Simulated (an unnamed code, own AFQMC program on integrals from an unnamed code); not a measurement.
# SnH₄ (singlet): AFQMC on the coupled-cluster ladder at distance Sn1–H5 = 1.704 Å, def2-SVP, part 2 of 2

unnamed code, Gaussian basis, and an in-house AFQMC program on its integrals; all values are calculated; def2-SVP, frozen cores.

## Step 11: Phaseless AFQMC, single-determinant trial on RHF

It reads the integrals that the CCSD(T) run on this determinant wrote.

On the command line:

```sh
$ afqmc ham --method phaseless --trial hf --walkers 140 --populations 1 --least-time 40 --time-step 0.005 --steps-per-block 20 --equilibration-blocks 112 --max-blocks 600 --target-error 0.00102 --factor-cut 1e-05 --seed 8558 --taylor-order 6
```

The program printed:

```text
orbitals 37  electrons 4 4  factors 314 of 546
reference energy -215.63312428 Eh
CCSD correlation -0.13069083 Eh in 8 cycles, weight of the determinant in the CISD state 0.9206
energy of the start -215.633124 Eh
 block  time / (1/Eh)  mean weight  energy / Eh
     1     0.100  1.0001  -215.655439
     2     0.200  0.9998  -215.672495
     3     0.300  1.0013  -215.689713
     4     0.400  1.0008  -215.701238
     5     0.500  1.0008  -215.713613
     6     0.600  1.0000  -215.720409
     7     0.700  0.9997  -215.724949
     8     0.800  1.0005  -215.729551
     9     0.900  1.0012  -215.734057
    10     1.000  1.0001  -215.734972
    13     1.300  1.0001  -215.741084
    25     2.500  0.9997  -215.765120
    37     3.700  0.9998  -215.771386
    49     4.900  0.9985  -215.765393
    61     6.100  1.0001  -215.762939
    73     7.300  0.9997  -215.761783
    85     8.500  1.0025  -215.762346
    97     9.700  1.0000  -215.772012
   109    10.900  1.0010  -215.765229
   121    12.100  1.0000  -215.759892
   133    13.300  0.9994  -215.764933
   145    14.500  1.0006  -215.761625
   157    15.700  0.9998  -215.768873
   169    16.900  1.0010  -215.773939
   181    18.100  0.9993  -215.760617
   193    19.300  0.9999  -215.775414
   205    20.500  1.0007  -215.759189
   217    21.700  1.0015  -215.772159
   229    22.900  1.0007  -215.765707
   241    24.100  1.0006  -215.757771
   253    25.300  1.0015  -215.769093
   265    26.500  1.0002  -215.767778
   277    27.700  0.9989  -215.764588
   289    28.900  1.0017  -215.766540
   301    30.100  1.0005  -215.771682
   313    31.300  0.9995  -215.775312
   325    32.500  0.9996  -215.764671
   337    33.700  1.0001  -215.759795
   349    34.900  1.0006  -215.761779
   361    36.100  1.0008  -215.769120
   373    37.300  1.0013  -215.775425
   385    38.500  1.0005  -215.760442
   397    39.700  1.0007  -215.768886
   409    40.900  0.9988  -215.756353
   421    42.100  0.9997  -215.771600
   433    43.300  0.9995  -215.767911
   445    44.500  1.0006  -215.768350
   457    45.700  0.9994  -215.782124
   469    46.900  0.9995  -215.768180
   481    48.100  0.9998  -215.762968
   493    49.300  1.0000  -215.754381
   505    50.500  1.0006  -215.764434
blocks merged  error / Eh  count
     1  0.000394  400
     2  0.000504  200
     4  0.000657  100
     8  0.000779  50
    16  0.000959  25
    32  0.001101  12
energy -215.766684 +/- 0.000959 Eh
```

Energy -5871.3106 ± 0.0261 eV. Caveats: constraint bias not in the error.

## Step 12: Free-projection AFQMC, CISD trial on RHF

It reads the integrals that the CCSD(T) run on this determinant wrote.

On the command line:

```sh
$ afqmc ham --method free --trial cisd --walkers 70 --time-step 0.03 --max-blocks 80 --target-error 0.00034 --factor-cut 1e-05 --seed 8991 --times 0,0.3,0.6,1.2,1.8,2.4,3.6,4.8,6 --taylor-order 8
```

The program printed:

```text
orbitals 37  electrons 4 4  factors 314 of 546
reference energy -215.63312428 Eh
CCSD correlation -0.13069083 Eh in 8 cycles, weight of the determinant in the CISD state 0.9206
repeat  energy at the last time / Eh  error
    10  -215.767216  0.000865
    20  -215.767052  0.000551
    30  -215.766603  0.000358
    40  -215.766659  0.000303
time / (1/Eh)  energy / Eh  error  mean overlap
  0.00  -215.763781  0.000079  1.0865
  0.30  -215.765034  0.000094  1.0916
  0.60  -215.765716  0.000101  1.0727
  1.20  -215.766284  0.000102  1.0545
  1.80  -215.766549  0.000111  1.0316
  2.40  -215.766703  0.000148  1.0358
  3.60  -215.766734  0.000228  1.0103
  4.80  -215.766593  0.000196  1.0042
  6.00  -215.766608  0.000295  1.0246
energy -215.766608 +/- 0.000295 Eh
```

Energy -5871.3085 ± 0.0080 eV. Caveats: remainder of the start not in the error.

## Step 13: Phaseless AFQMC, first-order trial on RHF (settings varied)

It reads the integrals that the CCSD(T) run on this determinant wrote.

On the command line:

```sh
$ afqmc ham --method phaseless --trial mp1 --walkers 10 --populations 1 --least-time 40 --time-step 0.005 --steps-per-block 50 --equilibration-blocks 24 --max-blocks 240 --target-error 0.00068 --factor-cut 1e-06 --seed 4381 --taylor-order 6
```

The program printed:

```text
orbitals 37  electrons 4 4  factors 362 of 546
reference energy -215.63312428 Eh
CCSD correlation -0.13069084 Eh in 8 cycles, weight of the determinant in the CISD state 0.9206
energy of the start -215.734851 Eh
 block  time / (1/Eh)  mean weight  energy / Eh
     1     0.250  1.0011  -215.744377
     2     0.500  1.0006  -215.746645
     3     0.750  1.0046  -215.754270
     4     1.000  0.9996  -215.760434
     5     1.250  0.9944  -215.772386
     6     1.500  0.9998  -215.767534
     7     1.750  1.0008  -215.765690
     8     2.000  1.0008  -215.759813
     9     2.250  1.0020  -215.760723
    10     2.500  0.9969  -215.758885
    13     3.250  1.0028  -215.760269
    19     4.750  1.0007  -215.758880
    25     6.250  0.9970  -215.775383
    31     7.750  1.0028  -215.778170
    37     9.250  1.0002  -215.768633
    43    10.750  0.9992  -215.760167
    49    12.250  0.9995  -215.759209
    55    13.750  0.9993  -215.763397
    61    15.250  1.0011  -215.758796
    67    16.750  1.0038  -215.756767
    73    18.250  1.0007  -215.759042
    79    19.750  1.0037  -215.766221
    85    21.250  0.9977  -215.771683
    91    22.750  1.0025  -215.760291
    97    24.250  0.9976  -215.766796
   103    25.750  0.9964  -215.773390
   109    27.250  1.0002  -215.758017
   115    28.750  1.0027  -215.755234
   121    30.250  0.9991  -215.763930
   127    31.750  0.9987  -215.765597
   133    33.250  0.9983  -215.775403
   139    34.750  1.0003  -215.769233
   145    36.250  1.0029  -215.808269
   151    37.750  1.0000  -215.774537
   157    39.250  1.0008  -215.766604
   163    40.750  0.9961  -215.763709
   169    42.250  1.0006  -215.762764
   175    43.750  0.9986  -215.765513
   181    45.250  0.9999  -215.756950
   187    46.750  0.9984  -215.767114
   193    48.250  0.9968  -215.755382
   199    49.750  0.9978  -215.768508
   205    51.250  0.9988  -215.768784
   211    52.750  0.9964  -215.758408
   217    54.250  1.0018  -215.763682
   223    55.750  0.9936  -215.765153
   229    57.250  1.0019  -215.758947
   235    58.750  1.0023  -215.765561
   241    60.250  1.0053  -215.763260
   247    61.750  0.9976  -215.766711
   253    63.250  1.0027  -215.757575
   259    64.750  0.9991  -215.762889
blocks merged  error / Eh  count
     1  0.000592  240
     2  0.000795  120
     4  0.001065  60
     8  0.001307  30
    16  0.001743  15
energy -215.765546 +/- 0.001307 Eh
```

Energy -5871.2796 ± 0.0356 eV. Caveats: constraint bias not in the error; error above the target. The error still grows with block length (0.0290 to 0.0474 eV), so the bar may be too small.

## Step 14: UHF

Contents of in.yaml:

```yaml
crystal:
  periodic: [false, false, false]
  atoms:
    - {symbol: Sn, position_ang: [0.000000, 0.000000, 0.000000]}
    - {symbol: H, position_ang: [0.978777, 0.987165, 0.985128]}
    - {symbol: H, position_ang: [-0.988972, -0.979870, 0.982225]}
    - {symbol: H, position_ang: [-0.978395, 0.980215, -0.992421]}
    - {symbol: H, position_ang: [0.988590, -0.987510, -0.974932]}
basis:
  gaussian: {orbitals: def2-SVP}
magnetization: {spin_polarized: true, initial_magnetization: 0}
hamiltonian: {xc: hf}
output: {orbitals: {seedname: orbitals}}
```

On the command line:

```sh
$ dft run in.yaml --threads 1 --pin off --events-out ev --progress --plain --max-ram 1382MiB
```

The program printed:

```text
Functional definition: HF
  name "HF"
  cite "Fock, Z. Phys. 61, 126 (1930) doi:10.1007/BF01340294"
  parent pbe
  exchange = exact_x
  correlation = 0
546 factors; integrals over basis functions are off by at most 4.1e-4 eV
mean field evaluation 1: about -5867.2483 eV, gradient 6.2e0 eV
mean field evaluation 2: about -5867.2546 eV, gradient 6.2e0 eV
mean field evaluation 4: about -5867.6753 eV, gradient 5.0e-1 eV
mean field evaluation 8: about -5867.6762 eV, gradient 1.0e-4 eV
mean field -5867.67623210 eV, -215.6331242760 hartree, gradient 2.5e-5 eV, S^2 0.000000; 0 other end points of the search recorded, 0 dependent functions left out
reference -5867.67623210 eV, -215.6331242760 hartree; 13, 13 occupied and 33, 33 virtual orbitals, 546 factors
Total energy: -5867.67623210 eV, -215.6331242760 hartree
```

Wall time 0.27 s (1 thread of Intel Xeon 6975P-C (Granite Rapids), shared host).

From the report: ⟨S²⟩ of the determinant 0.000 (pure singlet: 0.00).

## Step 15: AFQMC on the ladder

On the RHF determinant, counted from CCSDT(Q) (a yardstick, not exact):

```csv
level,energy (eV),from CCSDT(Q) (meV),statistical error (meV)
HF,-5867.6762,+3629.9,
MP2,-5870.4444,+861.8,
CCSD,-5871.2325,+73.6,
CCSD(T),-5871.2892,+17.0,
CCSDT(Q),-5871.3061,0.0,
"Phaseless AFQMC, CISD trial, step 0.005, 70 walkers",-5871.3006,+5.6,4.2
"Phaseless AFQMC, single-determinant trial, step 0.005, 140 walkers",-5871.3106,-4.4,26.1
"Free-projection AFQMC, CISD trial, step 0.03, 70 walkers",-5871.3085,-2.4,8.0
"Phaseless AFQMC, first-order trial, step 0.005, 10 walkers",-5871.2796,+26.5,35.6
```

The functionals' totals stand on their own zeros and serve differences with other points: PBE -5894.940 eV; r2SCAN -5897.506 eV; PBE0 -5895.449 eV; B3LYP -5897.620 eV; wB97M-V -5893.539 eV; B2PLYP -5887.375 eV.

## Step 16: What came out

This closing draws on all 2 parts.

| quantity | value |
| --- | --- |
| CCSD(T) on RHF from CCSDT(Q) | +17.0 meV |
| Phaseless AFQMC, CISD trial on RHF from CCSDT(Q) | +5.6 ± 4.2 meV |
| Phaseless AFQMC, single-determinant trial on RHF from CCSDT(Q) | -4.4 ± 26.1 meV |
| Free-projection AFQMC, CISD trial on RHF from CCSDT(Q) | -2.4 ± 8.0 meV |

On RHF the phaseless walk with the CISD trial lies +5.6 meV from CCSDT(Q), within three error bars. Free projection has no constraint; at the last time it gives -2.4 ± 8.0 meV. Error bars are statistical and leave out the constraint, the time step and what remains of the start. Sn carries a core potential, and spin-orbit coupling is left out.
